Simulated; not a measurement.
Turn this script for the DFT code, driven from Python into the input file that the command-line program reads.

`deck_nabeh3.py`
```python
# -*- coding: utf-8 -*-
"""NaBeH3 from an input typed as a mapping."""

import dft as az
import numpy as np
import pandas as pd


def main():
    settings = {
        "crystal": {
            "lattice": [[3.342892, 0.0, 0.0], [0.0, 3.342892, 0.0], [0.0, 0.0, 3.342892]],
            "atoms": [
                {"symbol": "Na", "position": [0.5, 0.5, 0.5]},
                {"symbol": "Be", "position": [0.0, 0.0, 0.0]},
                {"symbol": "H", "position": [0.5, 0.0, 0.0]},
                {"symbol": "H", "position": [0.0, 0.5, 0.0]},
                {"symbol": "H", "position": [0.0, 0.0, 0.5]},
            ],
        },
        "kpoints": {"mp_grid": {"kspacing": 0.4}},
        "hamiltonian": {"xc": "pbesol"},
        "scf": {"occupations": {"method": "fixed"}},
        "basis": {"ecutwfc": "31 Ry"},
        "output": {"forces": True, "stress": True},
    }

    res = az.Session.from_dict(settings).plan(threads=1).execute()
    r = res.report

    energy = r["free_energy_ev"]
    print("NaBeH3: {:.6f} eV = {:.6f} Ry = {:.6f} Ha".format(energy, energy / 13.605693, energy / 27.211386))
    print("Fermi level {:.4f} eV, {} k-points, {} symmetry operations".format(r["fermi_energy_ev"], r["n_kpoints"], r["n_symmetry_ops"]))

    # pressure is a third of the trace
    stress = np.array(r["stress_gpa"])
    print(f"pressure {np.trace(stress) / 3:.3f} GPa")
    print("stress tensor, GPa, positive in compression")
    print(np.round(stress, 3) + 0.0)

    # forces in eV per angstrom
    table = pd.DataFrame(r["forces_ev_ang"], columns=["fx", "fy", "fz"])
    table.insert(0, "atom", [site["symbol"] for site in r["lattice"]["sites"]])
    print(table.round(4).to_string())


if __name__ == "__main__":
    main()
```

Output of `python deck_nabeh3.py`:
```text
NaBeH3: -1613.543488 eV = -118.593260 Ry = -59.296630 Ha
Fermi level 4.4693 eV, 10 k-points, 48 symmetry operations
pressure -0.841 GPa
stress tensor, GPa, positive in compression
[[-0.841  0.     0.   ]
 [ 0.    -0.841  0.   ]
 [ 0.     0.    -0.841]]
  atom   fx   fy   fz
0   Na  0.0 -0.0 -0.0
1   Be -0.0  0.0  0.0
2    H -0.0 -0.0  0.0
3    H  0.0 -0.0  0.0
4    H  0.0 -0.0 -0.0
```

`input.yaml`:
```yaml
crystal:
  lattice:
    - [3.342892, 0.0, 0.0]
    - [0.0, 3.342892, 0.0]
    - [0.0, 0.0, 3.342892]
  atoms:
    - { symbol: Na, position: [0.5, 0.5, 0.5] }
    - { symbol: Be, position: [0.0, 0.0, 0.0] }
    - { symbol: H, position: [0.5, 0.0, 0.0] }
    - { symbol: H, position: [0.0, 0.5, 0.0] }
    - { symbol: H, position: [0.0, 0.0, 0.5] }
kpoints:
  mp_grid:
    kspacing: 0.4
hamiltonian:
  xc: pbesol
scf:
  occupations:
    method: fixed
basis:
  ecutwfc: "31 Ry"
output:
  forces: true
  stress: true
```

Absolute energies stand on the zero of these potentials, so only differences at equal settings mean something. A total without «per atom» is that of the cell as typed. Under fixed occupations the level called the Fermi level is the highest filled one on the SCF mesh; off the mesh a filled band can lie a little above it. An absolute Fermi energy rests on an arbitrary zero of the periodic potential and has no direct meaning. This cell is a computed structure, which may not be the phase found in nature. Hardware and time: 1.2 s on 1 thread of Arm Neoverse V1 (shared host), peak memory 0.35 GiB.

(A comment or docstring line of the script was reworded after the run, the code is as it ran; lines on the test bed's own set-up are left out of the output.)
